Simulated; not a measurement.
# TiGe+ (sextet): PBE, r2SCAN, PBE0, B3LYP, BHLYP, wB97M-V, B2PLYP, RPA-PBE over vertical gaps between states, def2-SVP

Aim: run TiGe+ (sextet) with these functionals over vertical gaps between states, and hold them against the top wave-function level at the same points.

Computed with an electronic-structure code, Gaussian basis. Level: def2-SVP, all electrons in the functionals, frozen cores in the correlation of double hybrids and RPA.

Plan: PBE, r2SCAN, PBE0, B3LYP, BHLYP, wB97M-V, B2PLYP, RPA-PBE, at charge 1, sextet; charge 1, quartet; charge 1, octet (not every functional at every point).

8 further runs of the same task are left out: 6 for a known fault of the program, 1 that didn't finish, 1 set aside as unsound or not needed.

## Step 1: The system

The geometry is a PBE0/def2-TZVP stationary point (not a proven minimum). No spin-orbit coupling is included. The filled d shell of Ge may be among the frozen orbitals whatever the setting's name suggests; the logs give the count.

2 atoms, charge 1, spin multiplicity 6.

Atoms are counted from 1 here; the program's logs count them from 0.

Bond lengths: Ti1–Ge2 2.476 Å.

As a file:

```xyz
2
GeTi
Ti    0.00000    0.00000    0.00000
Ge    0.00000    0.00000    2.47600
```

No dispersion term is added; wB97M-V holds VV10 nonlocal correlation. B3LYP takes the VWN-RPA correlation.

The geometry shown and the zero of energy belong to the point charge 1, sextet. The yardstick, RCCSDTQ, and other wave-function levels (R restricted, U unrestricted, valence and pair active spaces) come from earlier runs.

## Step 2: PBE, charge 1, sextet

File in.yaml:

```yaml
crystal:
  periodic: [false, false, false]
  atoms:
    - {symbol: Ti, position_ang: [0.000000, 0.000000, 0.000000]}
    - {symbol: Ge, position_ang: [0.000000, 0.000000, 2.476000]}
basis:
  gaussian: {orbitals: def2-SVP}
total_charge: 1
magnetization: {spin_polarized: true, initial_magnetization: 5}
hamiltonian: {xc: {name: PBE}}
output: {orbitals: {seedname: orbitals}}
```

Launch:

```sh
$ dft run in.yaml --threads 1 --pin off --events-out ev --progress --plain --max-ram 4096MiB --backend cpu
```

Log:

```text
Functional definition: PBE
  name "PBE"
  cite "Perdew, Burke & Ernzerhof, Phys. Rev. Lett. 77, 3865 (1996) doi:10.1103/PhysRevLett.77.3865"
  parent pbe
  parameter kappa = 0.804
  parameter beta = 0.06672455060314922
  exchange = pbe_x(kappa = kappa, mu = beta*pi^2/3)
  correlation = pbe_c(beta = beta)
731 factors; their error is unknown
mean field evaluation 1: about -79559.2358 eV, gradient 7.2e1 eV
mean field evaluation 2: about -79163.4404 eV, gradient 2.1e2 eV
mean field evaluation 4: about -79559.3120 eV, gradient 6.8e1 eV
mean field evaluation 8: about -79598.6670 eV, gradient 3.0e0 eV
mean field evaluation 16: about -79598.6919 eV, gradient 3.2e-3 eV
mean field evaluation 32: about -79598.7051 eV, gradient 2.0e0 eV
mean field evaluation 64: about -79598.6919 eV, gradient 5.6e-4 eV
mean field evaluation 96: about -79597.9728 eV, gradient 2.8e-3 eV
mean field evaluation 128: about -79597.9769 eV, gradient 6.2e-1 eV
mean field evaluation 160: about -79596.1753 eV, gradient 7.7e0 eV
mean field evaluation 192: about -79598.6919 eV, gradient 4.0e-6 eV
mean field -79598.69189491 eV, -2925.1979732067 hartree, gradient 3.6e-6 eV, S^2 8.750808; 15 other end points of the search recorded, 0 dependent functions left out
reference -79598.69194492 eV, -2925.1979750446 hartree; 29, 24 occupied and 34, 39 virtual orbitals, 731 factors
Total energy: -79598.69194492 eV, -2925.1979750446 hartree
```

It took 22 s on 1 thread of AMD EPYC 7R13, shared host.

From the report: ⟨S²⟩ of the determinant 8.751 (pure sextet: 8.75).

## Step 3: PBE, charge 1, quartet

Edit in.yaml of step 2 so:

```diff
@@ -8,3 +8,3 @@
 total_charge: 1
-magnetization: {spin_polarized: true, initial_magnetization: 5}
+magnetization: {spin_polarized: true, initial_magnetization: 3}
 hamiltonian: {xc: {name: PBE}}
```

The command is unchanged.

Log (excerpt; [...] marks lines left out):

```text
Functional definition: PBE
  name "PBE"
  cite "Perdew, Burke & Ernzerhof, Phys. Rev. Lett. 77, 3865 (1996) doi:10.1103/PhysRevLett.77.3865"
  parent pbe
[...]
731 factors; their error is unknown
[...]
mean field -79598.74611436 eV, -2925.1999657348 hartree, gradient 1.9e-5 eV, S^2 3.758037; 7 other end points of the search recorded, 0 dependent functions left out
reference -79598.74615270 eV, -2925.1999671438 hartree; 28, 25 occupied and 35, 38 virtual orbitals, 731 factors
Total energy: -79598.74615270 eV, -2925.1999671438 hartree
```

Run time: 20 s. Hardware: 1 thread of AMD EPYC 7R13, shared host.

From the report: ⟨S²⟩ of the determinant 3.758 (pure quartet: 3.75).

From charge 1, sextet: -1.3 kcal/mol.

## Step 4: PBE, charge 1, octet

Edit in.yaml of step 3 so:

```diff
@@ -8,3 +8,3 @@
 total_charge: 1
-magnetization: {spin_polarized: true, initial_magnetization: 3}
+magnetization: {spin_polarized: true, initial_magnetization: 7}
 hamiltonian: {xc: {name: PBE}}
```

The command is unchanged.

Log (excerpt; [...] marks lines left out):

```text
Functional definition: PBE
  name "PBE"
  cite "Perdew, Burke & Ernzerhof, Phys. Rev. Lett. 77, 3865 (1996) doi:10.1103/PhysRevLett.77.3865"
  parent pbe
[...]
731 factors; their error is unknown
[...]
mean field -79591.22573279 eV, -2924.9235968095 hartree, gradient 1.5e-6 eV, S^2 15.751365; 16 other end points of the search recorded, 0 dependent functions left out
reference -79591.22578086 eV, -2924.9235985761 hartree; 30, 23 occupied and 33, 40 virtual orbitals, 731 factors
Total energy: -79591.22578086 eV, -2924.9235985761 hartree
```

Run time: 22 s. Hardware: 1 thread of AMD EPYC 7R13, shared host.

From the report: ⟨S²⟩ of the determinant 15.751 (pure octet: 15.75).

From charge 1, sextet: +172.2 kcal/mol.

## Step 5: r2SCAN, charge 1, sextet

File in.yaml:

```yaml
crystal:
  periodic: [false, false, false]
  atoms:
    - {symbol: Ti, position_ang: [0.000000, 0.000000, 0.000000]}
    - {symbol: Ge, position_ang: [0.000000, 0.000000, 2.476000]}
basis:
  gaussian: {orbitals: def2-SVP}
total_charge: 1
magnetization: {spin_polarized: true, initial_magnetization: 5}
hamiltonian: {xc: {name: r2SCAN}}
output: {forces: true}
```

Same command.

Log (excerpt; [...] marks lines left out):

```text
Functional definition: r2SCAN
  name "r2SCAN"
  cite "Furness, Kaplan, Ning, Perdew & Sun, J. Phys. Chem. Lett. 11, 8208 (2020) doi:10.1021/acs.jpclett.0c02405"
  cite "Furness, Kaplan, Ning, Perdew & Sun, J. Phys. Chem. Lett. 11, 9248 (2020) doi:10.1021/acs.jpclett.0c03077"
  parent r2scan
[...]
731 factors; their error is unknown
[...]
mean field -79612.48479910 eV, -2925.7048530866 hartree, gradient 3.8e-6 eV, S^2 8.752893; 14 other end points of the search recorded, 0 dependent functions left out
[...]
reference -79612.48481946 eV, -2925.7048538346 hartree; 29, 24 occupied and 34, 39 virtual orbitals, 731 factors
Total energy: -79612.48481946 eV, -2925.7048538346 hartree
Atom 0 at     0.000000     0.000000     0.000000 Å, force     0.000000     0.000000    -0.130683 eV/Å
Atom 1 at     0.000000     0.000000     2.476000 Å, force     0.000000    -0.000000     0.130683 eV/Å
Dipole moment:    -0.000000     0.000000    -1.127631 e Å
```

Run time: 57 s. Hardware: 1 thread of AMD EPYC 7R13, shared host.

From the report: ⟨S²⟩ of the determinant 8.753 (pure sextet: 8.75).

## Step 6: r2SCAN, charge 1, quartet

Edit in.yaml of step 5 so:

```diff
@@ -8,4 +8,3 @@
 total_charge: 1
-magnetization: {spin_polarized: true, initial_magnetization: 5}
+magnetization: {spin_polarized: true, initial_magnetization: 3}
 hamiltonian: {xc: {name: r2SCAN}}
-output: {forces: true}
```

Launched as before.

Log (excerpt; [...] marks lines left out):

```text
Functional definition: r2SCAN
  name "r2SCAN"
  cite "Furness, Kaplan, Ning, Perdew & Sun, J. Phys. Chem. Lett. 11, 8208 (2020) doi:10.1021/acs.jpclett.0c02405"
  cite "Furness, Kaplan, Ning, Perdew & Sun, J. Phys. Chem. Lett. 11, 9248 (2020) doi:10.1021/acs.jpclett.0c03077"
  parent r2scan
[...]
731 factors; their error is unknown
[...]
mean field -79612.25010556 eV, -2925.6962282579 hartree, gradient 7.2e-6 eV, S^2 3.822632; 10 other end points of the search recorded, 0 dependent functions left out
reference -79612.25012375 eV, -2925.6962289266 hartree; 28, 25 occupied and 35, 38 virtual orbitals, 731 factors
Total energy: -79612.25012375 eV, -2925.6962289266 hartree
```

Run time: 53 s. Hardware: 1 thread of AMD EPYC 7R13, shared host.

From the report: ⟨S²⟩ of the determinant 3.823 (pure quartet: 3.75).

From charge 1, sextet: +5.4 kcal/mol.

## Step 7: r2SCAN, charge 1, octet

Edit in.yaml of step 6 so:

```diff
@@ -8,3 +8,3 @@
 total_charge: 1
-magnetization: {spin_polarized: true, initial_magnetization: 3}
+magnetization: {spin_polarized: true, initial_magnetization: 7}
 hamiltonian: {xc: {name: r2SCAN}}
```

Same command.

Log (excerpt; [...] marks lines left out):

```text
Functional definition: r2SCAN
  name "r2SCAN"
  cite "Furness, Kaplan, Ning, Perdew & Sun, J. Phys. Chem. Lett. 11, 8208 (2020) doi:10.1021/acs.jpclett.0c02405"
  cite "Furness, Kaplan, Ning, Perdew & Sun, J. Phys. Chem. Lett. 11, 9248 (2020) doi:10.1021/acs.jpclett.0c03077"
  parent r2scan
[...]
731 factors; their error is unknown
[...]
mean field -79605.85548828 eV, -2925.4612304073 hartree, gradient 8.2e-6 eV, S^2 15.753043; 16 other end points of the search recorded, 0 dependent functions left out
reference -79605.85550504 eV, -2925.4612310235 hartree; 30, 23 occupied and 33, 40 virtual orbitals, 731 factors
Total energy: -79605.85550504 eV, -2925.4612310235 hartree
```

Run time: 44 s. Hardware: 1 thread of AMD EPYC 7R13, shared host.

From the report: ⟨S²⟩ of the determinant 15.753 (pure octet: 15.75).

From charge 1, sextet: +152.9 kcal/mol.

## Step 8: PBE0, charge 1, sextet

Edit in.yaml of step 7 so:

```diff
@@ -8,3 +8,4 @@
 total_charge: 1
-magnetization: {spin_polarized: true, initial_magnetization: 7}
-hamiltonian: {xc: {name: r2SCAN}}
+magnetization: {spin_polarized: true, initial_magnetization: 5}
+hamiltonian: {xc: {name: PBE0}}
+output: {forces: true, orbitals: {seedname: orbitals}}
```

The command is unchanged.

Log (excerpt; [...] marks lines left out):

```text
Functional definition: PBE0
  name "PBE0"
  cite "Adamo & Barone, J. Chem. Phys. 110, 6158 (1999) doi:10.1063/1.478522"
  cite "Perdew, Burke & Ernzerhof, Phys. Rev. Lett. 77, 3865 (1996) doi:10.1103/PhysRevLett.77.3865"
  parent pbe
[...]
666 factors; integrals over basis functions are off by at most 3.4e-4 eV
[...]
mean field -79600.76701128 eV, -2925.2742323267 hartree, gradient 1.5e-5 eV, S^2 8.751856; 2 other end points of the search recorded, 0 dependent functions left out
[...]
reference -79600.76704493 eV, -2925.2742335632 hartree; 29, 24 occupied and 34, 39 virtual orbitals, 666 factors
Total energy: -79600.76704493 eV, -2925.2742335632 hartree
Atom 0 at     0.000000     0.000000     0.000000 Å, force    -0.000000     0.000000    -0.012344 eV/Å
Atom 1 at     0.000000     0.000000     2.476000 Å, force     0.000000    -0.000000     0.012344 eV/Å
Dipole moment:    -0.000000     0.000000    -1.181434 e Å
```

It took 6 s on 1 thread of AMD EPYC 7R13, shared host.

From the report: ⟨S²⟩ of the determinant 8.752 (pure sextet: 8.75).

## Step 9: PBE0, charge 1, quartet

Edit in.yaml of step 8 so:

```diff
@@ -8,4 +8,4 @@
 total_charge: 1
-magnetization: {spin_polarized: true, initial_magnetization: 5}
+magnetization: {spin_polarized: true, initial_magnetization: 3}
 hamiltonian: {xc: {name: PBE0}}
-output: {forces: true, orbitals: {seedname: orbitals}}
+output: {orbitals: {seedname: orbitals}}
```

Same command.

Log (excerpt; [...] marks lines left out):

```text
Functional definition: PBE0
  name "PBE0"
  cite "Adamo & Barone, J. Chem. Phys. 110, 6158 (1999) doi:10.1063/1.478522"
  cite "Perdew, Burke & Ernzerhof, Phys. Rev. Lett. 77, 3865 (1996) doi:10.1103/PhysRevLett.77.3865"
  parent pbe
[...]
666 factors; integrals over basis functions are off by at most 3.4e-4 eV
[...]
mean field -79600.59130604 eV, -2925.2677752784 hartree, gradient 9.2e-6 eV, S^2 3.761055; 2 other end points of the search recorded, 0 dependent functions left out
reference -79600.59133516 eV, -2925.2677763483 hartree; 28, 25 occupied and 35, 38 virtual orbitals, 666 factors
Total energy: -79600.59133516 eV, -2925.2677763483 hartree
```

Run time: 7.5 s. Hardware: 1 thread of AMD EPYC 7R13, shared host.

From the report: ⟨S²⟩ of the determinant 3.761 (pure quartet: 3.75).

From charge 1, sextet: +4.1 kcal/mol.

## Step 10: PBE0, charge 1, octet

Edit in.yaml of step 9 so:

```diff
@@ -8,3 +8,3 @@
 total_charge: 1
-magnetization: {spin_polarized: true, initial_magnetization: 3}
+magnetization: {spin_polarized: true, initial_magnetization: 7}
 hamiltonian: {xc: {name: PBE0}}
```

The command is unchanged.

Log (excerpt; [...] marks lines left out):

```text
Functional definition: PBE0
  name "PBE0"
  cite "Adamo & Barone, J. Chem. Phys. 110, 6158 (1999) doi:10.1063/1.478522"
  cite "Perdew, Burke & Ernzerhof, Phys. Rev. Lett. 77, 3865 (1996) doi:10.1103/PhysRevLett.77.3865"
  parent pbe
[...]
666 factors; integrals over basis functions are off by at most 3.4e-4 eV
[...]
mean field -79593.98667569 eV, -2925.0250595898 hartree, gradient 4.1e-6 eV, S^2 15.751727; 8 other end points of the search recorded, 0 dependent functions left out
reference -79593.98670971 eV, -2925.0250608400 hartree; 30, 23 occupied and 33, 40 virtual orbitals, 666 factors
Total energy: -79593.98670971 eV, -2925.0250608400 hartree
```

Wall time 10 s (1 thread of AMD EPYC 7R13, shared host).

From the report: ⟨S²⟩ of the determinant 15.752 (pure octet: 15.75).

From charge 1, sextet: +156.4 kcal/mol.

The fields below are evaluated on a grid from the run's orbitals.

Frontier orbitals at PBE0/def2-SVP (alpha spin), with the share of their density that lies nearest to each atom:

```csv
orbital,energy (eV),lies on
HOMO,-9.97,Ti1 97 %
LUMO,-6.25,Ti1 88 %; Ge2 12 %
```

ELF in a plane through or near 2 of the atoms.

Values, 10 rows by 14 columns:
```
0.00 0.00 0.00 0.01 0.03 0.03 0.02 0.02 0.04 0.05 0.04 0.02 0.00 0.00
0.00 0.00 0.01 0.04 0.10 0.18 0.10 0.08 0.19 0.28 0.24 0.14 0.03 0.00
0.00 0.00 0.00 0.02 0.07 0.25 0.19 0.18 0.43 0.55 0.52 0.34 0.09 0.01
0.00 0.00 0.00 0.01 0.09 0.47 0.19 0.38 0.38 0.30 0.49 0.60 0.24 0.03
0.00 0.00 0.01 0.35 0.69 0.76 0.37 0.36 0.25 0.64 0.16 0.48 0.41 0.05
0.00 0.00 0.02 0.60 0.57 0.50 0.50 0.33 0.43 0.48 0.16 0.43 0.45 0.05
0.00 0.00 0.02 0.30 0.75 0.55 0.08 0.42 0.20 0.23 0.30 0.57 0.34 0.04
0.00 0.00 0.07 0.36 0.42 0.13 0.04 0.37 0.55 0.55 0.63 0.53 0.16 0.02
0.00 0.00 0.05 0.34 0.39 0.18 0.10 0.23 0.41 0.52 0.46 0.27 0.07 0.01
0.00 0.00 0.01 0.05 0.11 0.12 0.10 0.09 0.11 0.15 0.12 0.06 0.01 0.00
```
The map spans 7.7 Å across and 5.2 Å up, centred on the molecule. Atoms in the plane (x, y in Å): Ti1 (-1.2, 0.0), Ge2 (1.2, 0.0).

log10 of the density (e/Å³) in the same plane.

Ten even steps from ' ' (-4.0) to '@' (2.0):
```
        ........::::::::::::::::::::::::::::......      
      ....::::::::::----::::::::------::::::::::....    
    ....::::::------------------------------::::::....  
  ......::::------========--==============------::::....
  ....::::::----============================----::::....
......::::----====++++++========++++++++======----::::..
......::::--====++****++++++++++++++++++++++====--::::..
......::--==++++**####**++++++++********++++++==----::..
......::--==****##%%%%##**++++**##%%%%##****++====--::::
......::--++**##%%@@@@##**++++**%%@@@@%%****++====--::::
......::==++**##%%@@@@##****++**%%@@@@%%****++====--::::
......::--==****##%%%%##**++++**##%%%%##****++====--::::
......::--==++**######**++++++++****##**++++++==----::..
......::--==++++******++++==++++++++++++++++====--::::..
......::----====++++++==========++++++++======----::::..
  ....::::--================================----::::....
  ....::::------========----==============------::::....
    ....::::----------------------------------::::....  
      ....::::::::::--::::::::::------::::::::::....    
        ........::::::::::::::::::::::::::::......      
```
The map spans 7.7 Å across and 5.2 Å up, centred on the molecule. Atoms in the plane (x, y in Å): Ti1 (-1.2, 0.0), Ge2 (1.2, 0.0).

On the surface of density 0.002 e/bohr³ the electrostatic potential runs from 5.21 V near Ge2 to 10.25 V near Ti1.

The spin density lies nearest to Ge2 51 %; Ti1 49 %.

## Step 11: B3LYP, charge 1, sextet

File in.yaml:

```yaml
crystal:
  periodic: [false, false, false]
  atoms:
    - {symbol: Ti, position_ang: [0.000000, 0.000000, 0.000000]}
    - {symbol: Ge, position_ang: [0.000000, 0.000000, 2.476000]}
basis:
  gaussian: {orbitals: def2-SVP}
total_charge: 1
magnetization: {spin_polarized: true, initial_magnetization: 5}
hamiltonian: {xc: {name: B3LYP}}
```

Launched as before.

Log (excerpt; [...] marks lines left out):

```text
Functional definition: B3LYP
  name "B3LYP"
  cite "Stephens, Devlin, Chabalowski & Frisch, J. Phys. Chem. 98, 11623 (1994) doi:10.1021/j100096a001"
  cite "Becke, Phys. Rev. A 38, 3098 (1988) doi:10.1103/PhysRevA.38.3098"
  cite "Lee, Yang & Parr, Phys. Rev. B 37, 785 (1988) doi:10.1103/PhysRevB.37.785"
  cite "Vosko, Wilk & Nusair, Can. J. Phys. 58, 1200 (1980) doi:10.1139/p80-159"
[...]
666 factors; integrals over basis functions are off by at most 3.4e-4 eV
[...]
mean field -79614.81915663 eV, -2925.7906391436 hartree, gradient 1.8e-5 eV, S^2 8.751110; 3 other end points of the search recorded, 0 dependent functions left out
reference -79614.81936054 eV, -2925.7906466371 hartree; 29, 24 occupied and 34, 39 virtual orbitals, 666 factors
Total energy: -79614.81936054 eV, -2925.7906466371 hartree
```

It took 11 s on 1 thread of AMD EPYC 7R13, shared host.

From the report: ⟨S²⟩ of the determinant 8.751 (pure sextet: 8.75).

## Step 12: B3LYP, charge 1, quartet

Edit in.yaml of step 11 so:

```diff
@@ -8,3 +8,3 @@
 total_charge: 1
-magnetization: {spin_polarized: true, initial_magnetization: 5}
+magnetization: {spin_polarized: true, initial_magnetization: 3}
 hamiltonian: {xc: {name: B3LYP}}
```

Same command.

Log (excerpt; [...] marks lines left out):

```text
Functional definition: B3LYP
  name "B3LYP"
  cite "Stephens, Devlin, Chabalowski & Frisch, J. Phys. Chem. 98, 11623 (1994) doi:10.1021/j100096a001"
  cite "Becke, Phys. Rev. A 38, 3098 (1988) doi:10.1103/PhysRevA.38.3098"
  cite "Lee, Yang & Parr, Phys. Rev. B 37, 785 (1988) doi:10.1103/PhysRevB.37.785"
  cite "Vosko, Wilk & Nusair, Can. J. Phys. 58, 1200 (1980) doi:10.1139/p80-159"
[...]
666 factors; integrals over basis functions are off by at most 3.4e-4 eV
[...]
mean field -79614.89555441 eV, -2925.7934467101 hartree, gradient 9.4e-6 eV, S^2 3.754831; 2 other end points of the search recorded, 0 dependent functions left out
reference -79614.89576667 eV, -2925.7934545104 hartree; 28, 25 occupied and 35, 38 virtual orbitals, 666 factors
Total energy: -79614.89576667 eV, -2925.7934545104 hartree
```

Wall time 10 s (1 thread of AMD EPYC 7R13, shared host).

From the report: ⟨S²⟩ of the determinant 3.755 (pure quartet: 3.75).

From charge 1, sextet: -1.8 kcal/mol.

## Step 13: B3LYP, charge 1, octet

Edit in.yaml of step 12 so:

```diff
@@ -8,3 +8,3 @@
 total_charge: 1
-magnetization: {spin_polarized: true, initial_magnetization: 3}
+magnetization: {spin_polarized: true, initial_magnetization: 7}
 hamiltonian: {xc: {name: B3LYP}}
```

Same command.

Log (excerpt; [...] marks lines left out):

```text
Functional definition: B3LYP
  name "B3LYP"
  cite "Stephens, Devlin, Chabalowski & Frisch, J. Phys. Chem. 98, 11623 (1994) doi:10.1021/j100096a001"
  cite "Becke, Phys. Rev. A 38, 3098 (1988) doi:10.1103/PhysRevA.38.3098"
  cite "Lee, Yang & Parr, Phys. Rev. B 37, 785 (1988) doi:10.1103/PhysRevB.37.785"
  cite "Vosko, Wilk & Nusair, Can. J. Phys. 58, 1200 (1980) doi:10.1139/p80-159"
[...]
666 factors; integrals over basis functions are off by at most 3.4e-4 eV
[...]
mean field -79607.48406273 eV, -2925.5210794144 hartree, gradient 9.6e-6 eV, S^2 15.751228; 8 other end points of the search recorded, 0 dependent functions left out
reference -79607.48427195 eV, -2925.5210871033 hartree; 30, 23 occupied and 33, 40 virtual orbitals, 666 factors
Total energy: -79607.48427195 eV, -2925.5210871033 hartree
```

It took 10 s on 1 thread of AMD EPYC 7R13, shared host.

From the report: ⟨S²⟩ of the determinant 15.751 (pure octet: 15.75).

From charge 1, sextet: +169.2 kcal/mol.

## Step 14: BHLYP, charge 1, sextet

Edit in.yaml of step 13 so:

```diff
@@ -8,3 +8,3 @@
 total_charge: 1
-magnetization: {spin_polarized: true, initial_magnetization: 7}
-hamiltonian: {xc: {name: B3LYP}}
+magnetization: {spin_polarized: true, initial_magnetization: 5}
+hamiltonian: {xc: {name: BHLYP}}
```

Launched as before.

Log:

```text
Functional definition: BHLYP
  name "BHLYP"
  cite "Becke, J. Chem. Phys. 98, 1372 (1993) doi:10.1063/1.464304"
  cite "Becke, Phys. Rev. A 38, 3098 (1988) doi:10.1103/PhysRevA.38.3098"
  cite "Lee, Yang & Parr, Phys. Rev. B 37, 785 (1988) doi:10.1103/PhysRevB.37.785"
  parameter a = 0.5
  exchange = (1 - a)*b88_x + a*exact_x
  correlation = lyp_c
666 factors; integrals over basis functions are off by at most 3.4e-4 eV
mean field evaluation 1: about -79606.7002 eV, gradient 2.7e1 eV
mean field evaluation 2: about -79600.5929 eV, gradient 3.6e1 eV
mean field evaluation 4: about -79611.9819 eV, gradient 2.7e0 eV
mean field evaluation 8: about -79612.1222 eV, gradient 1.6e-1 eV
mean field evaluation 16: about -79612.1232 eV, gradient 7.9e-4 eV
mean field evaluation 32: about -79612.0916 eV, gradient 4.6e-1 eV
mean field -79612.12315093 eV, -2925.6915627615 hartree, gradient 8.4e-6 eV, S^2 8.752517; 2 other end points of the search recorded, 0 dependent functions left out
reference -79612.12328365 eV, -2925.6915676389 hartree; 29, 24 occupied and 34, 39 virtual orbitals, 666 factors
Total energy: -79612.12328365 eV, -2925.6915676389 hartree
```

It took 8 s on 1 thread of AMD EPYC 7R13, shared host.

From the report: ⟨S²⟩ of the determinant 8.753 (pure sextet: 8.75).

(Continued in part 2 of 2.)
